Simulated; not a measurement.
**WBr4: further runs on a relaxed guess**

Aim: for this structure of WBr4, see whether it has a gap, which orbitals make up the states near it and how charge is shared and locate the band edges and the effective masses.

Computed with an electronic-structure code (DFT PBE, scalar-relativistic, plane waves, PAW, unless a step's input says otherwise).

## 1. The starting structure

It takes space group C2/m (No. 12, monoclinic). Conventional cell: a = 13.990 Å, b = 6.874 Å, c = 9.134 Å, α = 90.00°, β = 128.65°, γ = 90.00°. W (site symmetry 2) is surrounded by 6 Br at 2.46 to 2.70 Å and 1 W at 2.74 Å. Br (site symmetry 1) has 1 W at 2.46 Å as nearest neighbours. Br (site symmetry m) is surrounded by 2 W at 2.52 Å. Br (site symmetry m) has 2 W at 2.70 Å as nearest neighbours.

As a file:

```
W Br
1.0
     6.99323   -3.43712    0.15216
     6.99323    3.43712    0.15216
    -5.85819    0.00000    7.00742
W Br
2 8
Direct
  0.30072 0.69928 0.00000
  0.69928 0.30072 0.00000
  0.25515 0.72884 0.72499
  0.27116 0.74485 0.27501
  0.74485 0.27116 0.27501
  0.72884 0.25515 0.72499
  0.30654 0.30654 0.82311
  0.69346 0.69346 0.17689
  0.15919 0.15919 0.14565
  0.84081 0.84081 0.85435
```

At a tolerance of 0.02 Å it has space group C2/m (No. 12); it has 34.30 Å³/atom, an uncorrected energy of -0.47 eV/atom over the elements.

## 2. Electronic structure at the relaxed geometry

Contents of input.yaml:

```yaml
crystal:
  lattice:
    - [6.9932257549, -3.4371153362, 0.1521587889]
    - [6.9932257549, 3.4371153362, 0.1521587889]
    - [-5.8581888553, 0.0, 7.0074186388]
  atoms:
    - { symbol: W, position: [0.3007202226, 0.6992797774, 0.0] }
    - { symbol: W, position: [0.6992797774, 0.3007202226, 0.0] }
    - { symbol: Br, position: [0.255149307, 0.7288448989, 0.7249901035] }
    - { symbol: Br, position: [0.2711551011, 0.744850693, 0.2750098965] }
    - { symbol: Br, position: [0.744850693, 0.2711551011, 0.2750098965] }
    - { symbol: Br, position: [0.7288448989, 0.255149307, 0.7249901035] }
    - { symbol: Br, position: [0.3065390637, 0.3065390637, 0.8231134793] }
    - { symbol: Br, position: [0.6934609363, 0.6934609363, 0.1768865207] }
    - { symbol: Br, position: [0.1591925602, 0.1591925602, 0.1456479544] }
    - { symbol: Br, position: [0.8408074398, 0.8408074398, 0.8543520456] }
basis:
  ecutwfc: 420
kpoints:
  mp_grid: { grid: [6, 6, 6] }
  band_path:
    path:
      - [[0.0, 0.0, 0.0], [-0.34896503, 0.34896503, 0.0]]
      - [[-0.65103497, -0.34896503, 0.0], [-0.5, -0.5, 0.0], [0.0, 0.0, 0.0], [-0.5, -0.5, 0.5], [-0.74570614, -0.25429386, 0.5]]
      - [[-0.25429386, 0.25429386, 0.5], [0.0, 0.0, 0.5], [0.0, 0.0, 0.0]]
      - [[-0.5, 0.0, 0.5], [0.0, 0.0, 0.0], [-0.5, 0.0, 0.0]]
    npoints: 14
hamiltonian:
  xc: pbe
scf:
  occupations: { method: gaussian, width: 0.01 }
  n_extra_bands: 25
output:
  forces: true
  stress: true
  eigenvalues: true
  populations: true
  dos: { projected: true, de: 0.02, nscf_kmesh: { grid: [8, 8, 8] } }
  bader: true
  write_density: true
  write_potential: true
  elf: true
  volumetric_format: npy
```

On the command line:

```sh
dft run input.yaml --threads 1 --pin off --max-ram 2560MiB --backend cpu --events-out ev --progress --plain --runs-dir out
```

Log:

```text
Warning: RAYON_NUM_THREADS=1 ignored (pool sized by the plan → 1); use --threads N
scf.n_extra_bands = 25 over 42 filled bands (N_el = 84.0): the run solves 67 bands
Engine: dft, aarch64-unknown-linux-gnu
Pseudopotentials: kind: paw
Pseudopotential: W, paw, valence charge 14, recommended cutoff 420 eV (normal), W.paw
Pseudopotential: Br, paw, valence charge 7, recommended cutoff 420 eV (normal), Br.paw
Functional definition: PBE
  parameter kappa = 0.804
  parameter beta = 0.06672455060314922
  exchange = pbe_x(kappa = kappa, mu = beta*pi^2/3)
  correlation = pbe_c(beta = beta)
Crystal: 10 atoms, lattice volume = 342.995 Å³
Basis set: ecut = 420 eV, 6691 PW (Γ), exchange–correlation on 108×108×128 points (8 copies of the dense FFT grid, shifted against one another)
Bands: 67, of which v1, the nominal top of the filled ones, is band 42 counted from 1 (41 counted from 0)
Symmetry: 4 space group operations
Space group: C2/m (ITA 12), of the structure as read, at distance tolerance 7.0e-5 Å
k-points: 68 of 216
Non-local potential: W, projectors of the file, l = 0: 3, l = 1: 2, l = 2: 2, l = 3: 1
Non-local potential: Br, projectors of the file, l = 0: 2, l = 1: 2, l = 2: 2
PAW form: soft (Blöchl's): semilocal exchange-correlation on the pseudo side does not see the compensation charge
PAW one-centre angular grid: W, 590 points (default); XC on 64 Gauss nodes
PAW one-centre angular grid: Br, 110 points (default); XC on 64 Gauss nodes
Initial density: superposition of atomic densities (neutral atoms: chi_scale 0, normalization atom), corrected by the library's trained network
Initial wavefunctions: pseudopotential atomic-orbital guess
Functional: x = pbe(κ = 0.804, μ = 0.2195149727645171), c = pbe(β = 0.06672455060314922)
SCF iter   1: F=—  HF=-43039.893231 eV  |F-HF|=—  |Δ(HF+E_count)|=         —  Δρ=1.00e-2  dr2=2.12e-1  ethr=1.77e-3  ⟨swp⟩=7.4  Hψ=23601  notcnv=0  defer=719
preconditioner: auto → Resta (q_TF=auto, 2.158 Å⁻¹)  ε∞=3.0  [insulator: Δε(μ)=0.426 eV  Ē_g=11.710 eV  σ=0.010 eV  W_gap=1.00  n_scr=56 (ndim 8)  ℏωp=16.5 eV  f_vac=0.187  D(μ)=0.00/eV (n_scr^D=0)  ε∞_Penn≈3.0]
SCF iter   2: F=—  HF=-43039.842556 eV  |F-HF|=—  |Δ(HF+E_count)|=   5.07e-2  Δρ=5.12e-3  dr2=5.88e-2  ethr=2.52e-4  ⟨swp⟩=2.0  Hψ=5855  notcnv=0  defer=1149
SCF iter   3: F=—  HF=-43039.840203 eV  |F-HF|=—  |Δ(HF+E_count)|=   2.35e-3  Δρ=2.62e-3  dr2=8.21e-2  ethr=7.00e-5  ⟨swp⟩=3.0  Hψ=7720  notcnv=0  defer=1149
SCF iter   4: F=—  HF=-43039.828815 eV  |F-HF|=—  |Δ(HF+E_count)|=   1.14e-2  Δρ=5.13e-4  dr2=7.70e-4  ethr=7.00e-5  ⟨swp⟩=2.1  Hψ=5440  notcnv=0  defer=1149
SCF iter   5: F=—  HF=-43039.828888 eV  |F-HF|=—  |Δ(HF+E_count)|=   7.32e-5  Δρ=1.21e-4  dr2=1.14e-4  ethr=9.17e-7  ⟨swp⟩=2.2  Hψ=7324  notcnv=0  defer=1147
SCF iter   6: F=—  HF=-43039.828911 eV  |F-HF|=—  |Δ(HF+E_count)|=   2.23e-5  Δρ=3.56e-5  dr2=8.04e-6  ethr=1.36e-7  ⟨swp⟩=2.4  Hψ=4848  notcnv=0  defer=1147
SCF iter   7: F=—  HF=-43039.829057 eV  |F-HF|=—  |Δ(HF+E_count)|=   1.46e-4  Δρ=1.25e-5  dr2=1.18e-6  ethr=9.57e-9  ⟨swp⟩=2.0  Hψ=5241  notcnv=0  defer=1147
SCF iter   8: F=-43039.829057 eV  HF=-43039.829057 eV  |F-HF|=2.62e-8  |Δ(HF+E_count)|=   3.20e-7  Δρ=2.93e-6  dr2=5.70e-8  ethr=1.19e-10  ⟨swp⟩=20.3  Hψ=41595  notcnv=0
SCF 1 converged in 8 iterations: F = -43039.829057 eV  dr2 = 5.70e-8
NSCF: frozen V_eff on 130 k-points
NSCF: frozen V_eff on 150 k-points
SCF converged after 8 iterations
Free energy (F): -43039.829057 eV
Harris-Foulkes:  -43039.829057 eV  (|F-HF|=2.62e-8)
Internal energy: -43039.829057 eV  (E = F + TS)
E sigma→0 (E₀):  -43039.829057 eV
Fermi energy:    3.811733 eV
--- Per-component energies (eV) ---
  E_band       = -878.514760
  E_kinetic    = 1957.444562
  E_local      = -7191.654542  (includes V_loc(G=0)·N_el)
  E_nonlocal   = 564.392065
  E_hartree    = 2715.078975
  E_xc         = -2641.385604
  E_vxc        = -1295.145999  (∫ρ·V_xc dr)
  E_paw        = -35098.978986  (= ΣΔE_a)
  E_vpaw       = -343.716210  (= ΣTr[D̂ρ^β])
  E_aug_tail   = -0.000126  (compensation charges beyond the density's cutoff)
  E_ewald      = -3344.725402
  E_smearing   = -0.000000  (= −TS)
  E_closure    = -0.000000  (closes the sum)
  Σ components = -43039.829057   (vs F -43039.829057, Δ=0.00e0)
--- Forces (eV/Å), atoms counted from 1 ---
  atom   1  W      0.00000000    -0.00038245     0.00000000
  atom   2  W      0.00000000     0.00038245     0.00000000
  atom   3  Br     0.00010710     0.00031664     0.00098570
  atom   4  Br    -0.00010710     0.00031664    -0.00098570
  atom   5  Br    -0.00010710    -0.00031664    -0.00098570
  atom   6  Br     0.00010710    -0.00031664     0.00098570
  atom   7  Br    -0.00061626     0.00000000    -0.00025512
  atom   8  Br     0.00061626     0.00000000     0.00025512
  atom   9  Br    -0.00014357     0.00000000    -0.00028080
  atom  10  Br     0.00014357     0.00000000     0.00028080
  max |Σ_I F_I| component: 1.08e-19 eV/Å
--- Stress (GPa, compression-positive) ---
        0.003417       0.000000      -0.001654
        0.000000       0.000053       0.000000
       -0.001654       0.000000      -0.011193
  P = ⅓ Tr σ = -0.0026 GPa (-0.026 kbar)
--- Band table (eV; the first three rows and the last of 68) ---
  k-point 0: bands = ["-71.4126", "-71.3842", "-35.9264", "-35.8661", "-35.6346", "-35.5894", "-35.5152", "-35.0772", "-12.7103", "-12.4238", "-11.5850", "-11.3075", "-11.1403", "-11.0626", "-10.9287", "-10.6373", "-2.7228", "-2.5213", "-1.7414", "-1.5118", "-1.3613", "-1.3353", "-1.0976", "-0.9127", "-0.8038", "-0.3525", "0.0166", "0.4210", "0.6160", "0.7001", "0.8503", "0.9140", "1.1021", "1.2309", "1.6351", "1.7823", "2.0023", "2.1801", "2.2468", "2.3774", "3.0718", "3.3840", "3.9580", "4.0127", "5.4153", "5.4372", "5.6518", "6.1414", "6.2678", "6.7206", "7.2717", "8.6911", "8.9327", "9.4681", "9.5468", "9.6524", "10.0948", "10.3578", "10.5868", "11.4595", "11.5718", "11.7396", "12.3422", "12.4293", "12.7212", "13.0658", "13.3823"]
  k-point 1: bands = ["-71.4126", "-71.3842", "-35.9264", "-35.8661", "-35.6346", "-35.5894", "-35.5152", "-35.0772", "-12.7078", "-12.4242", "-11.5837", "-11.3078", "-11.1393", "-11.0694", "-10.9245", "-10.6424", "-2.7161", "-2.4934", "-1.7433", "-1.5025", "-1.3319", "-1.3273", "-1.0831", "-0.8921", "-0.7735", "-0.3763", "0.0157", "0.4516", "0.6070", "0.6792", "0.8408", "0.8629", "1.0845", "1.1481", "1.5712", "1.7879", "1.9518", "2.1285", "2.2512", "2.3661", "3.0763", "3.3929", "3.9985", "4.0018", "5.4020", "5.4365", "5.6480", "6.1410", "6.2576", "6.7235", "7.5331", "8.8622", "9.0567", "9.5962", "9.6423", "9.8074", "10.2340", "10.4980", "10.5915", "11.4406", "11.5494", "11.6113", "12.1386", "12.3640", "12.5499", "13.1095", "13.3177"]
  k-point 2: bands = ["-71.4126", "-71.3842", "-35.9264", "-35.8661", "-35.6346", "-35.5894", "-35.5152", "-35.0772", "-12.7028", "-12.4250", "-11.5811", "-11.3084", "-11.1364", "-11.0841", "-10.9156", "-10.6531", "-2.7030", "-2.4383", "-1.7454", "-1.4816", "-1.3056", "-1.2673", "-1.0487", "-0.8523", "-0.7073", "-0.4350", "0.0133", "0.5284", "0.5847", "0.6372", "0.7159", "0.8612", "0.9529", "1.0555", "1.4575", "1.7999", "1.8752", "2.0156", "2.2561", "2.3452", "3.0849", "3.4120", "3.9772", "4.0671", "5.3773", "5.4366", "5.6447", "6.1404", "6.2440", "6.7292", "8.1860", "9.2921", "9.3636", "9.8158", "9.8520", "9.9815", "10.4390", "10.7422", "10.8935", "11.0194", "11.5461", "11.7021", "11.8729", "12.0838", "12.0857", "12.7602", "13.1039"]
  k-point 67: bands = ["-71.4126", "-71.3842", "-35.9264", "-35.8661", "-35.6346", "-35.5894", "-35.5152", "-35.0772", "-12.6917", "-12.4285", "-11.5861", "-11.3084", "-11.1390", "-11.0907", "-10.9099", "-10.6601", "-2.7096", "-2.3894", "-1.7353", "-1.4354", "-1.2803", "-1.1972", "-1.0324", "-0.8124", "-0.6720", "-0.5642", "0.0050", "0.5279", "0.6352", "0.6490", "0.6833", "0.8448", "0.8736", "0.9489", "1.3582", "1.7451", "1.8864", "2.0012", "2.2618", "2.3371", "3.0828", "3.4364", "3.9718", "4.0956", "5.3659", "5.4342", "5.6241", "6.1319", "6.2964", "6.7321", "8.7266", "9.2747", "9.5689", "9.5729", "9.7468", "10.0060", "10.2154", "10.5994", "11.2092", "11.3380", "11.4109", "11.7301", "11.7567", "11.9599", "12.1739", "12.4672", "13.0580"]
--- Löwdin populations: 10 sites ---
  site symbol       q [e]
     0      W     13.3622
     1      W     13.3622
     2     Br      7.1568
     3     Br      7.1568
     4     Br      7.1568
     5     Br      7.1568
     6     Br      6.9282
     7     Br      6.9282
     8     Br      7.1685
     9     Br      7.1685
  spilling = 0.005414 (of n_electrons = 84.000000)
--- Bader charges: 10 sites ---
  site symbol  charge [e]  shift [e]
     0      W      1.5078     0.0034
     1      W      1.5077     0.0034
     2     Br     -0.3769     0.0008
     3     Br     -0.3769     0.0008
     4     Br     -0.3769     0.0008
     5     Br     -0.3769     0.0008
     6     Br     -0.3179     0.0014
     7     Br     -0.3179     0.0014
     8     Br     -0.4361     0.0004
     9     Br     -0.4361     0.0004
  estimated error of the sums over rays = 8.0e-4 e
```

Wall time 8.3 min (1 thread of Arm Neoverse V2, shared host); peak memory 2.1 GiB.

Site by site:

```
atom  Löwdin electrons  Bader charge (e)  Bader volume (Å³)
  W1             13.36             +1.51               14.3
  W2             13.36             +1.51               14.3
 Br3              7.16             -0.38               38.2
 Br4              7.16             -0.38               38.2
 Br5              7.16             -0.38               38.2
 Br6              7.16             -0.38               38.2
 Br7              6.93             -0.32               35.0
 Br8              6.93             -0.32               35.0
 Br9              7.17             -0.44               35.4
Br10              7.17             -0.44               35.4
```

The Löwdin counts miss 0.45 of the 84 electrons, which the atomic orbitals do not span, so they are no charges.

From bands.tsv, the levels nearest the gap at the path's corners, in eV from the valence-band top:

```tsv
point	band 39	band 40	band 41	band 42	band 43	band 44	band 45	band 46
Γ	-1.44	-1.30	-0.61	-0.30	0.28	0.33	1.73	1.75
C	-1.70	-1.38	-1.23	0.00	0.31	0.59	1.52	1.53
C2	-1.70	-1.38	-1.23	0.00	0.31	0.59	1.52	1.53
Y2	-1.47	-1.31	-0.64	-0.10	0.35	0.66	1.69	1.73
Γ	-1.44	-1.30	-0.61	-0.30	0.28	0.33	1.73	1.75
M2	-1.42	-1.35	-0.60	-0.24	0.29	0.41	1.68	1.75
D	-1.69	-1.62	-1.30	-0.11	0.30	0.36	1.40	1.51
D2	-1.69	-1.62	-1.30	-0.11	0.30	0.36	1.40	1.51
A	-1.42	-1.35	-0.59	-0.26	0.28	0.41	1.68	1.76
Γ	-1.44	-1.30	-0.61	-0.30	0.28	0.33	1.73	1.75
L2	-1.68	-1.62	-1.31	-0.11	0.29	0.38	1.39	1.48
Γ	-1.44	-1.30	-0.61	-0.30	0.28	0.33	1.73	1.75
V2	-1.72	-1.61	-1.26	-0.06	0.36	0.41	1.45	1.48
```

Highest filled and lowest empty level along the path:

```
distance (1/Å)  highest filled (eV)  lowest empty (eV)
          0.00                -0.30               0.28
          0.18                -0.19               0.26
          0.36                -0.08               0.26
          0.55                -0.01               0.29
          0.66                 0.00               0.31
          0.74                -0.03               0.33
          0.82                -0.07               0.34
          0.89                -0.10               0.35
          1.04                -0.12               0.35
          1.20                -0.20               0.34
          1.37                -0.28               0.32
          1.52                -0.30               0.28
          1.65                -0.28               0.32
          1.78                -0.26               0.30
          1.91                -0.25               0.29
          2.04                -0.21               0.29
          2.17                -0.13               0.29
          2.30                -0.10               0.30
          2.39                -0.11               0.30
          2.53                -0.11               0.29
          2.66                -0.16               0.28
          2.79                -0.24               0.28
          2.92                -0.26               0.29
          3.05                -0.28               0.30
          3.17                -0.29               0.31
          3.30                -0.30               0.28
          3.42                -0.12               0.29
          3.59                -0.16               0.28
          3.75                -0.26               0.28
          3.91                -0.29               0.28
          4.06                -0.19               0.29
          4.22                -0.09               0.33
          4.37                -0.06               0.36
```

States per cell in windows of 1 eV, from dos.tsv and pdos.tsv (zero at the valence-band top):

```
from  to  total  W 5d  Br 4p
  -6  -5   4.21  0.87   2.95
  -5  -4  13.79  2.77  10.48
  -4  -3   8.07  1.37   6.56
  -3  -2  10.94  0.50  10.31
  -2  -1   9.66  1.82   7.72
  -1   0   2.89  1.19   1.65
   0   1   4.02  2.61   1.34
   1   2   6.00  3.99   1.68
   2   3   3.52  1.85   1.28
   3   4   2.57  1.35   0.82
   4   5   0.93  0.05   0.19
   5   6   3.88  0.12   0.49
```

A further 34 or so states lie below the table's range.

The maps below are laid out on this run's own conventional cell (a, b, c = 13.990, 6.874, 9.134 Å).

Density in a lattice plane of the grid's cell (edges 6.87 and 9.13 Å, at 0.000 of the third edge), which holds W and Br.

Ten even steps from '0' (0.00 e/Å³) to '9' (4.67 e/Å³):
```
000169941014996100
000012210001221000
000011100000111000
000122210001222100
001210210001201210
000211210001211200
000112100000121100
000000000000000000
000000000000000000
000000000000000000
000000000000000000
000000000000000000
000112100000121100
000211210001211200
001210210001201210
000122210001222100
000011100000111000
000012210001221000
000169941014996100
000299981118999200
```
Columns run along the first of these edges and rows up along the second, over one cell in 18 and 20 even steps from the bottom left corner. Atoms in the plane (fractional): W at (0.70, 0.00), W at (0.30, 0.00), Br at (0.74, 0.72), Br at (0.74, 0.28), Br at (0.26, 0.28), Br at (0.26, 0.72).

ELF in the same plane.

Ten even steps from ' ' (0.00) to '@' (0.90):
```
  ....--########==**==########--....
    ..::--------==++==--------::..  
    --**####**==::..::==**####**--  
  ::##@@%%##@@%%--  --%%@@##%%@@##::
  ++@@%%..  ++@@**  **@@++  ..%%@@++
  ++@@@@--  ##@@**..**@@##  --@@@@++
  --%%@@@@@@@@@@++  ++@@@@@@@@@@%%--
  ..++##%%%%%%**::  ::**%%%%%%##++..
      ..::::::..      ..::::::..    
                                    
      ..::::::..      ..::::::..    
  ..++##%%%%%%**::  ::**%%%%%%##++..
  --%%@@@@@@@@@@++  ++@@@@@@@@@@%%--
  ++@@@@--  ##@@**..**@@##  --@@@@++
  ++@@%%..  ++@@**  **@@++  ..%%@@++
  ::##@@%%##@@%%--  --%%@@##%%@@##::
    --**####**==::..::==**####**--  
    ..::--------==++==--------::..  
  ....--########==**==########--....
......==##..::##==++==##::..##==....
```
Columns run along the first of these edges and rows up along the second, over one cell in 18 and 20 even steps from the bottom left corner. Atoms in the plane (fractional): W at (0.70, 0.00), W at (0.30, 0.00), Br at (0.74, 0.72), Br at (0.74, 0.28), Br at (0.26, 0.28), Br at (0.26, 0.72).

Both are smooth fields of the valence electrons: close to the nuclei they are not physical.

Outside the cores ELF peaks at 0.93 beside Br, off the lines to its neighbours, 0.8 Å from Br; 0.91 in the shell around Br, 0.9 Å from Br; 0.88 on the Br–W line, 0.9 Å from Br.

(Continued in part 2 of 2.)
